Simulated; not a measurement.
# RbBH4: which structure is lowest, part 4 of 4

Which of 2 starting structures gives the lowest energy for RbBH4? Each is relaxed alike.

DFT PBE, scalar-relativistic, plane waves, PAW. The steps go on from the part before.

**7. Relaxing cell and atoms (candidate B)**

The input, input.yaml:

```yaml
crystal:
  lattice:
    - [-3.7321988696, 3.7321988696, 3.3158196001]
    - [3.7321988696, -3.7321988696, 3.3158196001]
    - [3.7321988696, 3.7321988696, -3.3158196001]
  atoms:
    - { symbol: Rb, position: [0.75, 0.25, 0.5] }
    - { symbol: Rb, position: [0.0, 0.0, 0.0] }
    - { symbol: B, position: [0.25, 0.75, 0.5] }
    - { symbol: B, position: [0.5, 0.5, 0.0] }
    - { symbol: H, position: [0.2581621155, 0.3941265767, 0.8640355387] }
    - { symbol: H, position: [0.1441265767, 0.780091038, 0.6359644613] }
    - { symbol: H, position: [0.530091038, 0.3941265767, 0.1359644613] }
    - { symbol: H, position: [0.1441265767, 0.5081621155, 0.3640355387] }
    - { symbol: H, position: [0.4918378845, 0.8558734233, 0.6359644613] }
    - { symbol: H, position: [0.6058734233, 0.7418378845, 0.1359644613] }
    - { symbol: H, position: [0.219908962, 0.8558734233, 0.3640355387] }
    - { symbol: H, position: [0.6058734233, 0.469908962, 0.8640355387] }
basis:
  ecutwfc: 420
kpoints:
  mp_grid: { grid: [6, 6, 6] }
hamiltonian:
  xc: pbe
scf:
  occupations: { method: gaussian, width: 0.02 }
output:
  forces: true
  stress: true
  eigenvalues: true
relax:
  adjacent_minimum: "off"
  f_tol: 0.01
  max_steps: 80
  cell: { stress_tol: 0.05 }
```

On the command line:

```
> dft run input.yaml --threads 1 --pin off --max-ram 2560MiB --backend cpu --events-out ev --progress --plain --runs-dir out
```

The program printed:

```text
Warning: RAYON_NUM_THREADS=1 ignored (pool sized by the plan → 1); use --threads N
Engine: dft, aarch64-unknown-linux-gnu
Pseudopotentials: kind: paw
Pseudopotential: Rb, paw, valence charge 9, recommended cutoff 420 eV (normal), Rb.paw
Pseudopotential: B, paw, valence charge 3, recommended cutoff 420 eV (normal), B.paw
Pseudopotential: H, paw, valence charge 1, recommended cutoff 420 eV (normal), H.paw
Functional definition: PBE
  parameter kappa = 0.804
  parameter beta = 0.06672455060314922
  exchange = pbe_x(kappa = kappa, mu = beta*pi^2/3)
  correlation = pbe_c(beta = beta)
Crystal: 12 atoms, lattice volume = 184.748 Å³
Basis set: ecut = 420 eV, 3611 PW (Γ), exchange–correlation on 90×90×90 points (8 copies of the dense FFT grid, shifted against one another)
Bands: 28, of which v1, the nominal top of the filled ones, is band 16 counted from 1 (15 counted from 0)
Symmetry: 16 space group operations
Space group: I41/amd (ITA 141), of the structure as read, at distance tolerance 5.7e-5 Å
k-points: 30 of 216
Non-local potential: Rb, projectors of the file, l = 0: 3, l = 1: 2, l = 2: 2
Non-local potential: B, projectors of the file, l = 0: 2, l = 1: 2, l = 2: 1
Non-local potential: H, projectors of the file, l = 0: 2, l = 1: 1
PAW form: soft (Blöchl's): semilocal exchange-correlation on the pseudo side does not see the compensation charge
PAW one-centre angular grid: Rb, 110 points (default); XC on 64 Gauss nodes
PAW one-centre angular grid: B, 110 points (default); XC on 64 Gauss nodes
PAW one-centre angular grid: H, 110 points (default); XC on 64 Gauss nodes
Initial density: superposition of atomic densities (neutral atoms: chi_scale 0, normalization atom), corrected by the library's trained network
Initial wavefunctions: pseudopotential atomic-orbital guess
Functional: x = pbe(κ = 0.804, μ = 0.2195149727645171), c = pbe(β = 0.06672455060314922)
SCF iter   1: F=—  HF=-6977.272820 eV  |F-HF|=—  |Δ(HF+E_count)|=         —  Δρ=1.37e-3  dr2=1.09e-2  ethr=1.77e-3  ⟨swp⟩=6.9  Hψ=4755  notcnv=0  defer=27
preconditioner: auto → Resta (q_TF=auto, 2.037 Å⁻¹)  ε∞=2.2  [insulator: Δε(μ)=5.011 eV  Ē_g=12.958 eV  σ=0.020 eV  W_gap=1.00  n_scr=18 (ndim 8)  ℏωp=14.5 eV  f_vac=0.110  D(μ)=0.00/eV (n_scr^D=0)  ε∞_Penn≈2.2]
SCF iter   2: F=—  HF=-6977.272511 eV  |F-HF|=—  |Δ(HF+E_count)|=   3.09e-4  Δρ=6.82e-4  dr2=1.96e-3  ethr=3.41e-5  ⟨swp⟩=3.0  Hψ=1907  notcnv=0  defer=148
SCF iter   3: F=—  HF=-6977.273549 eV  |F-HF|=—  |Δ(HF+E_count)|=   1.04e-3  Δρ=2.95e-4  dr2=4.23e-4  ethr=6.13e-6  ⟨swp⟩=2.4  Hψ=1177  notcnv=0  defer=148
SCF iter   4: F=—  HF=-6977.273897 eV  |F-HF|=—  |Δ(HF+E_count)|=   3.48e-4  Δρ=5.42e-5  dr2=7.30e-6  ethr=1.32e-6  ⟨swp⟩=2.2  Hψ=1322  notcnv=0  defer=148
SCF iter   5: F=—  HF=-6977.273974 eV  |F-HF|=—  |Δ(HF+E_count)|=   7.67e-5  Δρ=1.19e-5  dr2=2.39e-7  ethr=2.28e-8  ⟨swp⟩=2.0  Hψ=1113  notcnv=0  defer=148
SCF iter   6: F=-6977.273974 eV  HF=-6977.273974 eV  |F-HF|=1.19e-8  |Δ(HF+E_count)|=   2.83e-7  Δρ=1.91e-6  dr2=8.31e-9  ethr=3.13e-10  ⟨swp⟩=11.6  Hψ=5175  notcnv=0
SCF 1 converged in 6 iterations: F = -6977.273974 eV  dr2 = 8.31e-9
relax step   1: F+E_penalty+E_count = -6977.27397388 eV  Δ(F+E_penalty+E_count) = +0.000e0 eV  max|allowed force component| = 2.436e-2 eV/Å  Δτ_max = 0.0000 Å  P = +0.038 GPa  Ω = 184.748 Å³  (6 SCF iters, dr2 threshold 1.00e-7 eV, accepted)
Crystal: 12 atoms, lattice volume = 186.473 Å³
Basis set: ecut = 420 eV, 3683 PW (Γ), exchange–correlation on 90×90×90 points (8 copies of the dense FFT grid, shifted against one another)
Initial density: handed on by an earlier stage of this run
Initial wavefunctions: those handed on with the density
iter 1 solved again at ethr=5.74e-6 eV; its pass at ethr=3.10e-3 eV (dr2=1.84e-3 eV) is discarded
SCF iter   1: F=—  HF=-6977.278712 eV  |F-HF|=—  |Δ(HF+E_count)|=         —  Δρ=1.29e-3  dr2=1.92e-3  ethr=5.74e-6  ⟨swp⟩=3.2  Hψ=4869  notcnv=0
preconditioner: auto → Resta (q_TF=auto, 2.034 Å⁻¹)  ε∞=2.2  [insulator: Δε(μ)=4.940 eV  Ē_g=12.944 eV  σ=0.020 eV  W_gap=1.00  n_scr=18 (ndim 8)  ℏωp=14.4 eV  f_vac=0.112  D(μ)=0.00/eV (n_scr^D=0)  ε∞_Penn≈2.2]
SCF iter   2: F=—  HF=-6977.278438 eV  |F-HF|=—  |Δ(HF+E_count)|=   2.74e-4  Δρ=6.21e-4  dr2=4.45e-4  ethr=5.74e-6  ⟨swp⟩=1.9  Hψ=1010  notcnv=0
SCF iter   3: F=—  HF=-6977.278404 eV  |F-HF|=—  |Δ(HF+E_count)|=   3.35e-5  Δρ=8.44e-5  dr2=1.36e-5  ethr=1.39e-6  ⟨swp⟩=2.2  Hψ=1042  notcnv=0
SCF iter   4: F=—  HF=-6977.278475 eV  |F-HF|=—  |Δ(HF+E_count)|=   7.05e-5  Δρ=2.34e-5  dr2=8.88e-7  ethr=4.26e-8  ⟨swp⟩=2.0  Hψ=1080  notcnv=0
SCF iter   5: F=-6977.278477 eV  HF=-6977.278477 eV  |F-HF|=2.53e-8  |Δ(HF+E_count)|=   1.75e-6  Δρ=3.69e-6  dr2=3.08e-8  ethr=7.49e-10  ⟨swp⟩=7.8  Hψ=4555  notcnv=0
SCF 2 converged in 5 iterations: F = -6977.278477 eV  dr2 = 3.08e-8
relax step   2: F+E_penalty+E_count = -6977.27847654 eV  Δ(F+E_penalty+E_count) = -4.503e-3 eV  max|allowed force component| = 4.907e-3 eV/Å  Δτ_max = 0.0095 Å  P = +0.086 GPa  Ω = 186.473 Å³  energy of the carried Pulay correction = -1.127e-3 eV  (5 SCF iters, dr2 threshold 2.40e-7 eV, accepted)
Crystal: 12 atoms, lattice volume = 190.712 Å³
Basis set: ecut = 420 eV, 3743 PW (Γ), exchange–correlation on 90×90×90 points (8 copies of the dense FFT grid, shifted against one another)
iter 1 solved again at ethr=1.43e-5 eV; its pass at ethr=3.10e-3 eV (dr2=4.58e-3 eV) is discarded
SCF iter   1: F=—  HF=-6977.279478 eV  |F-HF|=—  |Δ(HF+E_count)|=         —  Δρ=1.91e-3  dr2=4.90e-3  ethr=1.43e-5  ⟨swp⟩=3.2  Hψ=4954  notcnv=0
preconditioner: auto → Resta (q_TF=auto, 2.026 Å⁻¹)  ε∞=2.2  [insulator: Δε(μ)=4.889 eV  Ē_g=12.900 eV  σ=0.020 eV  W_gap=1.00  n_scr=18 (ndim 8)  ℏωp=14.2 eV  f_vac=0.125  D(μ)=0.00/eV (n_scr^D=0)  ε∞_Penn≈2.2]
SCF iter   2: F=—  HF=-6977.278739 eV  |F-HF|=—  |Δ(HF+E_count)|=   7.40e-4  Δρ=8.99e-4  dr2=1.18e-3  ethr=1.43e-5  ⟨swp⟩=2.7  Hψ=1108  notcnv=0
SCF iter   3: F=—  HF=-6977.278708 eV  |F-HF|=—  |Δ(HF+E_count)|=   3.10e-5  Δρ=1.27e-4  dr2=3.22e-5  ethr=3.68e-6  ⟨swp⟩=2.3  Hψ=1356  notcnv=0
SCF iter   4: F=—  HF=-6977.278788 eV  |F-HF|=—  |Δ(HF+E_count)|=   8.02e-5  Δρ=4.28e-5  dr2=3.33e-6  ethr=1.01e-7  ⟨swp⟩=2.0  Hψ=1080  notcnv=0
SCF iter   5: F=—  HF=-6977.278794 eV  |F-HF|=—  |Δ(HF+E_count)|=   6.42e-6  Δρ=6.92e-6  dr2=1.13e-7  ethr=1.04e-8  ⟨swp⟩=2.0  Hψ=1251  notcnv=0
SCF iter   6: F=-6977.278795 eV  HF=-6977.278795 eV  |F-HF|=6.52e-9  |Δ(HF+E_count)|=   1.97e-7  Δρ=1.28e-6  dr2=4.54e-9  ethr=2.41e-10  ⟨swp⟩=7.4  Hψ=4277  notcnv=0
SCF 3 converged in 6 iterations: F = -6977.278795 eV  dr2 = 4.54e-9
relax step   3: F+E_penalty+E_count = -6977.27879453 eV  Δ(F+E_penalty+E_count) = -3.180e-4 eV  max|allowed force component| = 1.611e-2 eV/Å  Δτ_max = 0.0126 Å  P = +0.037 GPa  Ω = 190.712 Å³  energy of the carried Pulay correction = -3.854e-3 eV  (6 SCF iters, dr2 threshold 7.70e-8 eV, accepted)
Crystal: 12 atoms, lattice volume = 190.560 Å³
Basis set: ecut = 420 eV, 3727 PW (Γ), exchange–correlation on 90×90×90 points (8 copies of the dense FFT grid, shifted against one another)
iter 1 solved again at ethr=2.33e-7 eV; its pass at ethr=3.10e-3 eV (dr2=7.45e-5 eV) is discarded
SCF iter   1: F=—  HF=-6977.278930 eV  |F-HF|=—  |Δ(HF+E_count)|=         —  Δρ=1.95e-4  dr2=6.67e-5  ethr=2.33e-7  ⟨swp⟩=2.9  Hψ=4025  notcnv=0
preconditioner: auto → Resta (q_TF=auto, 2.026 Å⁻¹)  ε∞=2.2  [insulator: Δε(μ)=4.912 eV  Ē_g=12.902 eV  σ=0.020 eV  W_gap=1.00  n_scr=18 (ndim 8)  ℏωp=14.2 eV  f_vac=0.117  D(μ)=0.00/eV (n_scr^D=0)  ε∞_Penn≈2.2]
SCF iter   2: F=—  HF=-6977.278917 eV  |F-HF|=—  |Δ(HF+E_count)|=   1.25e-5  Δρ=7.31e-5  dr2=5.91e-6  ethr=2.09e-7  ⟨swp⟩=2.0  Hψ=1068  notcnv=0
SCF iter   3: F=—  HF=-6977.278979 eV  |F-HF|=—  |Δ(HF+E_count)|=   6.15e-5  Δρ=2.41e-5  dr2=6.67e-7  ethr=1.85e-8  ⟨swp⟩=2.1  Hψ=1080  notcnv=0
SCF iter   4: F=-6977.278979 eV  HF=-6977.278979 eV  |F-HF|=6.70e-9  |Δ(HF+E_count)|=   2.31e-8  Δρ=2.19e-6  dr2=7.31e-9  ethr=5.07e-11  ⟨swp⟩=6.0  Hψ=4284  notcnv=0
SCF 4 converged in 4 iterations: F = -6977.278979 eV  dr2 = 7.31e-9
relax step   4: F+E_penalty+E_count = -6977.27897881 eV  Δ(F+E_penalty+E_count) = -1.843e-4 eV  max|allowed force component| = 3.630e-3 eV/Å  Δτ_max = 0.0013 Å  P = +0.024 GPa  Ω = 190.560 Å³  energy of the carried Pulay correction = -3.757e-3 eV  (4 SCF iters, dr2 threshold 1.62e-8 eV, accepted)
Initial wavefunctions: pseudopotential atomic-orbital guess (no wavefunctions were taken with the density)
iter 1 solved again at ethr=5.37e-7 eV; its pass at ethr=3.10e-3 eV (dr2=1.72e-4 eV) is discarded
SCF iter   1: F=—  HF=-6977.279587 eV  |F-HF|=—  |Δ(HF+E_count)|=         —  Δρ=2.00e-4  dr2=3.07e-6  ethr=5.37e-7  ⟨swp⟩=3.9  Hψ=7437  notcnv=0
preconditioner: auto → Resta (q_TF=auto, 2.026 Å⁻¹)  ε∞=2.2  [insulator: Δε(μ)=4.909 eV  Ē_g=12.901 eV  σ=0.020 eV  W_gap=1.00  n_scr=18 (ndim 8)  ℏωp=14.2 eV  f_vac=0.118  D(μ)=0.00/eV (n_scr^D=0)  ε∞_Penn≈2.2]
SCF iter   2: F=—  HF=-6977.282352 eV  |F-HF|=—  |Δ(HF+E_count)|=   2.77e-3  Δρ=1.02e-4  dr2=8.22e-7  ethr=9.59e-9  ⟨swp⟩=2.0  Hψ=1443  notcnv=0
SCF iter   3: F=—  HF=-6977.283485 eV  |F-HF|=—  |Δ(HF+E_count)|=   1.13e-3  Δρ=2.37e-6  dr2=6.60e-9  ethr=2.57e-9  ⟨swp⟩=2.0  Hψ=1349  notcnv=0
SCF iter   4: F=—  HF=-6977.283485 eV  |F-HF|=—  |Δ(HF+E_count)|=   7.91e-8  Δρ=7.25e-7  dr2=6.92e-10  ethr=2.06e-11  ⟨swp⟩=2.0  Hψ=1286  notcnv=0
SCF iter   5: F=—  HF=-6977.283485 eV  |F-HF|=—  |Δ(HF+E_count)|=   7.46e-9  Δρ=2.71e-7  dr2=1.78e-10  ethr=1.00e-12  ⟨swp⟩=7.5  Hψ=3653  notcnv=0
SCF iter   6: F=-6977.283485 eV  HF=-6977.283485 eV  |F-HF|=4.46e-11  |Δ(HF+E_count)|=  6.05e-10  Δρ=7.37e-8  dr2=1.47e-11  ethr=1.00e-12  ⟨swp⟩=4.9  Hψ=2237  notcnv=0
SCF 5 converged in 6 iterations: F = -6977.283485 eV  dr2 = 1.47e-11
relax step   5: F+E_penalty+E_count = -6977.28348528 eV  Δ(F+E_penalty+E_count) = -4.506e-3 eV  max|allowed force component| = 3.368e-3 eV/Å  Δτ_max = 0.0000 Å  P = +0.044 GPa  Ω = 190.560 Å³  stress off target by 4.80e-2 GPa  SCF on the basis re-selected at this cell (its energy is not comparable with the rows above)  (6 SCF iters)
basis re-selected at this cell: Δ(F+E_penalty+E_count) = -4.506e-3 eV, ΔP = +0.020 GPa vs the last step (what re-selecting the basis moved, of the pressure what is left beyond the Pulay correction that the steps carried, after the strain that the cell walked since its last selection, with what the two solves' SCF thresholds leave and, on support functions, any second-order correction that the steps lacked; it is no measure of the basis error at this ecutwfc). This SCF's stress stands 4.80e-2 GPa from its target on what of the cell is left free (relax.cell.stress_tol is 5.00e-2 GPa) and its largest allowed force component is 3.37e-3 eV/Å (relax.f_tol is 1.00e-2 eV/Å): within both
SCF converged after 6 iterations
Free energy (F): -6977.283485 eV
Harris-Foulkes:  -6977.283485 eV  (|F-HF|=4.46e-11)
Internal energy: -6977.283485 eV  (E = F + TS)
E sigma→0 (E₀):  -6977.283485 eV
Fermi energy:    1.042801 eV
--- Per-component energies (eV) ---
  E_band       = -270.711329
  E_kinetic    = 594.687522
  E_local      = -1552.736600  (includes V_loc(G=0)·N_el)
  E_nonlocal   = 381.914917
  E_hartree    = 417.395175
  E_xc         = -398.906417
  E_vxc        = -444.486044  (∫ρ·V_xc dr)
  E_paw        = -5397.703214  (= ΣΔE_a)
  E_vpaw       = -84.870901  (= ΣTr[D̂ρ^β])
  E_aug_tail   = -0.010535  (compensation charges beyond the density's cutoff)
  E_ewald      = -1021.924334
  E_smearing   = -0.000000  (= −TS)
  E_closure    = 0.000000  (closes the sum)
  Σ components = -6977.283485   (vs F -6977.283485, Δ=0.00e0)
--- Forces (eV/Å), atoms counted from 1 ---
  atom   1  Rb    -0.00000000    -0.00000000    -0.00000000
  atom   2  Rb     0.00000000    -0.00000000     0.00000000
  atom   3  B     -0.00000000    -0.00000000     0.00000000
  atom   4  B      0.00000000    -0.00000000    -0.00000000
  atom   5  H     -0.00000000    -0.00336805    -0.00191598
  atom   6  H      0.00336805     0.00000000    -0.00191598
  atom   7  H      0.00000000     0.00336805    -0.00191598
  atom   8  H     -0.00336805     0.00000000    -0.00191598
  atom   9  H      0.00000000     0.00336805     0.00191598
  atom  10  H      0.00336805     0.00000000     0.00191598
  atom  11  H     -0.00000000    -0.00336805     0.00191598
  atom  12  H     -0.00336805    -0.00000000     0.00191598
  max |Σ_I F_I| component: 3.48e-18 eV/Å
--- Stress (GPa, compression-positive) ---
        0.047961      -0.000000       0.000000
       -0.000000       0.047961      -0.000000
        0.000000      -0.000000       0.036576
  P = ⅓ Tr σ = 0.0442 GPa (0.442 kbar)
--- Band table (eV; the first three rows and the last of 30) ---
  k-point 0: bands = ["-25.9000", "-25.8645", "-10.1684", "-10.1684", "-9.9425", "-9.9366", "-9.9366", "-9.9329", "-6.9227", "-6.3724", "-1.7550", "-1.7550", "-1.6119", "-1.6119", "-1.5768", "-1.4475", "3.4992", "4.6849", "5.5137", "5.5137", "6.1376", "6.7809", "6.7809", "7.7800", "8.5168", "8.5366", "8.6160", "9.1989"]
  k-point 1: bands = ["-25.8976", "-25.8669", "-10.1631", "-10.1565", "-9.9982", "-9.9573", "-9.9234", "-9.8958", "-6.8750", "-6.4018", "-1.7817", "-1.7703", "-1.6640", "-1.6454", "-1.5306", "-1.4334", "3.7712", "4.8811", "5.3485", "5.5731", "6.2865", "6.4520", "6.6596", "7.8327", "8.6369", "8.7819", "9.0602", "9.0833"]
  k-point 2: bands = ["-25.8911", "-25.8734", "-10.1448", "-10.1222", "-10.0589", "-10.0087", "-9.9013", "-9.8760", "-6.7549", "-6.4856", "-1.8021", "-1.8014", "-1.7590", "-1.7156", "-1.4593", "-1.4137", "4.4452", "5.0896", "5.3681", "5.7543", "5.8483", "6.3387", "6.7925", "7.8994", "8.3942", "8.5906", "8.8590", "9.1320"]
  k-point 29: bands = ["-25.8821", "-25.8821", "-10.2090", "-10.2090", "-9.9446", "-9.9446", "-9.9062", "-9.9062", "-6.6222", "-6.6222", "-1.9909", "-1.9909", "-1.5864", "-1.5864", "-1.4205", "-1.4205", "5.2019", "5.2019", "6.5117", "6.5117", "7.0377", "7.0377", "7.2028", "7.2028", "7.3943", "7.3943", "7.6540", "7.6540"]
--- Relaxed structure (4 steps of the walk, 4 accepted, 1 SCFs on fresh bases) ---
  F+E_penalty+E_count = -6977.28348528 eV   max|allowed force component| = 3.368e-3 eV/Å   (the final SCF, on the basis selected at the relaxed cell)
  cell:  # Å, volume = 190.5602 Å³
    - [-3.81061360335585, 3.81061360335585, 3.28081975933648]
    - [3.81061360335585, -3.81061360335585, 3.28081975933648]
    - [3.81061360335585, 3.81061360335585, -3.28081975933648]
  atoms:
    - { symbol: Rb, position: [0.75, 0.25, 0.49999999999999994] }
    - { symbol: Rb, position: [2.345387106116823e-20, 6.218714726523791e-20, 7.746655240813969e-20] }
    - { symbol: B, position: [0.25, 0.75, 0.49999999999999994] }
    - { symbol: B, position: [0.5000000000000001, 0.5000000000000001, 7.746655240813945e-20] }
    - { symbol: H, position: [0.26000850486430016, 0.39319646110385714, 0.866812043760443] }
    - { symbol: H, position: [0.1431964611038572, 0.7763844173434142, 0.633187956239557] }
    - { symbol: H, position: [0.5263844173434142, 0.3931964611038572, 0.13318795623955695] }
    - { symbol: H, position: [0.14319646110385717, 0.5100085048643002, 0.366812043760443] }
    - { symbol: H, position: [0.48999149513569995, 0.856803538896143, 0.6331879562395569] }
    - { symbol: H, position: [0.6068035388961431, 0.7399914951357001, 0.13318795623955695] }
    - { symbol: H, position: [0.223615582656586, 0.856803538896143, 0.366812043760443] }
    - { symbol: H, position: [0.6068035388961429, 0.47361558265658593, 0.866812043760443] }
```

Wall time 38 s (1 thread of Arm Neoverse V2, shared host); peak memory 0.47 GiB.

Step by step:

| step | E - E(step 1) (eV/cell) | largest force component (eV/Å) | pressure (GPa) | volume (Å³) |
| --- | --- | --- | --- | --- |
| 1 | 0.0000 | 0.0244 | 0.04 | 184.75 |
| 2 | -0.0045 | 0.0049 | 0.09 | 186.47 |
| 3 | -0.0048 | 0.0161 | 0.04 | 190.71 |
| 4 | -0.0050 | 0.0036 | 0.02 | 190.56 |
| 5 | -0.0095 | 0.0034 | 0.04 | 190.56 |

Step 1 is the start. Step 5 repeats the geometry before it on a plane-wave basis chosen anew for that cell, so its energy need not be comparable with the rows above.

Lengths and angles in the start's conventional setting:

|  | before | after | change |
| --- | --- | --- | --- |
| a (Å) | 7.464 | 7.621 | +2.1 % |
| b (Å) | 7.464 | 7.621 | +2.1 % |
| c (Å) | 6.632 | 6.562 | -1.1 % |
| volume (Å³/atom) | 15.40 | 15.88 | +3.1 % |
| shortest distance (Å) | 1.234 | 1.233 | 0.0 % |
| space group (0.01 Å) | I4_1/amd | I4_1/amd | same |

Forces and stress were held to the start's 16 operations: a distortion of lower symmetry was not tested.

**8. Changed: preconditioner kerker_dos**

The input, input.yaml:

```yaml
crystal:
  lattice:
    - [-3.8106136034, 3.8106136034, 3.2808197593]
    - [3.8106136034, -3.8106136034, 3.2808197593]
    - [3.8106136034, 3.8106136034, -3.2808197593]
  atoms:
    - { symbol: Rb, position: [0.75, 0.25, 0.5] }
    - { symbol: Rb, position: [0.0, 0.0, 0.0] }
    - { symbol: B, position: [0.25, 0.75, 0.5] }
    - { symbol: B, position: [0.5, 0.5, 0.0] }
    - { symbol: H, position: [0.2600085049, 0.3931964611, 0.8668120438] }
    - { symbol: H, position: [0.1431964611, 0.7763844173, 0.6331879562] }
    - { symbol: H, position: [0.5263844173, 0.3931964611, 0.1331879562] }
    - { symbol: H, position: [0.1431964611, 0.5100085049, 0.3668120438] }
    - { symbol: H, position: [0.4899914951, 0.8568035389, 0.6331879562] }
    - { symbol: H, position: [0.6068035389, 0.7399914951, 0.1331879562] }
    - { symbol: H, position: [0.2236155827, 0.8568035389, 0.3668120438] }
    - { symbol: H, position: [0.6068035389, 0.4736155827, 0.8668120438] }
basis:
  ecutwfc: 420
kpoints:
  mp_grid: { grid: [6, 6, 6] }
hamiltonian:
  xc: pbe
scf:
  occupations: { method: gaussian, width: 0.02 }
  mixing: { preconditioner: kerker_dos }
output:
  forces: true
  eigenvalues: true
  stress: true
```

On the command line:

```
> dft run input.yaml --threads 1 --pin off --max-ram 2560MiB --backend cpu --events-out ev --progress --plain --runs-dir out
```

The program printed (excerpt; [...] marks lines left out):

```text
Warning: RAYON_NUM_THREADS=1 ignored (pool sized by the plan → 1); use --threads N
[...]
[... 5 set-up lines as earlier in the session ...]
[...]
Crystal: 12 atoms, lattice volume = 190.560 Å³
[...]
  atom   5  H      0.00000000    -0.00333826    -0.00189215
  atom   6  H      0.00333826     0.00000000    -0.00189215
  atom   7  H      0.00000000     0.00333826    -0.00189215
  atom   8  H     -0.00333826     0.00000000    -0.00189215
[...]
--- Stress (GPa, compression-positive) ---
        0.047749       0.000000       0.000000
        0.000000       0.047749       0.000000
        0.000000       0.000000       0.036452
  P = ⅓ Tr σ = 0.0440 GPa (0.440 kbar)
--- Band table (eV; the first three rows and the last of 30) ---
[... band rows left out ...]
[...]
```

Run time: 7.2 s. Hardware: 1 thread of Arm Neoverse V2, shared host; peak memory 0.44 GiB.

| run | ending | energy change | pressure (GPa) | gap (eV) | force (eV/Å) | cycles | time |
| --- | --- | --- | --- | --- | --- | --- | --- |
| step 7 | converged | 0 | 0.0 | 4.91 | 0.00 | - | 38 s |
| variant | converged | 0.0 meV/atom | 0.0 | 4.91 | 0.00 | 6 | 7.2 s |

Same state: the changed mixing leaves the energy within 0.5 meV/atom.

**9. What came out**

The summary covers parts 1 to 4.

Formation energies count from the elements, computed with the same settings in runs not shown here.

| candidate | start | space group at the end | atoms | volume (Å³/atom) | energy above the lowest (meV/atom) | gap on the mesh (eV) | formation energy (eV/atom) |
| --- | --- | --- | --- | --- | --- | --- | --- |
| A | structure listed in a database for this formula (F-43m, No. 216) | F-43m | 6 | 14.50 | 0.0 | 6.11 | -0.396 |
| B | zircon type (I4_1/amd, No. 141) | I4_1/amd | 12 | 15.88 | 81.4 | 4.91 | -0.315 |

In words: The lowest is A, in F-43m; B follows 81 meV/atom higher. The ranking holds among these candidates alone. With -0.40 eV/atom the lowest lies under the elements, which doesn't yet make it stable against other compounds of them.

The gaps are Kohn-Sham values of a semilocal functional, not quasiparticle or optical gaps. Such gaps usually fall short of the measured ones.
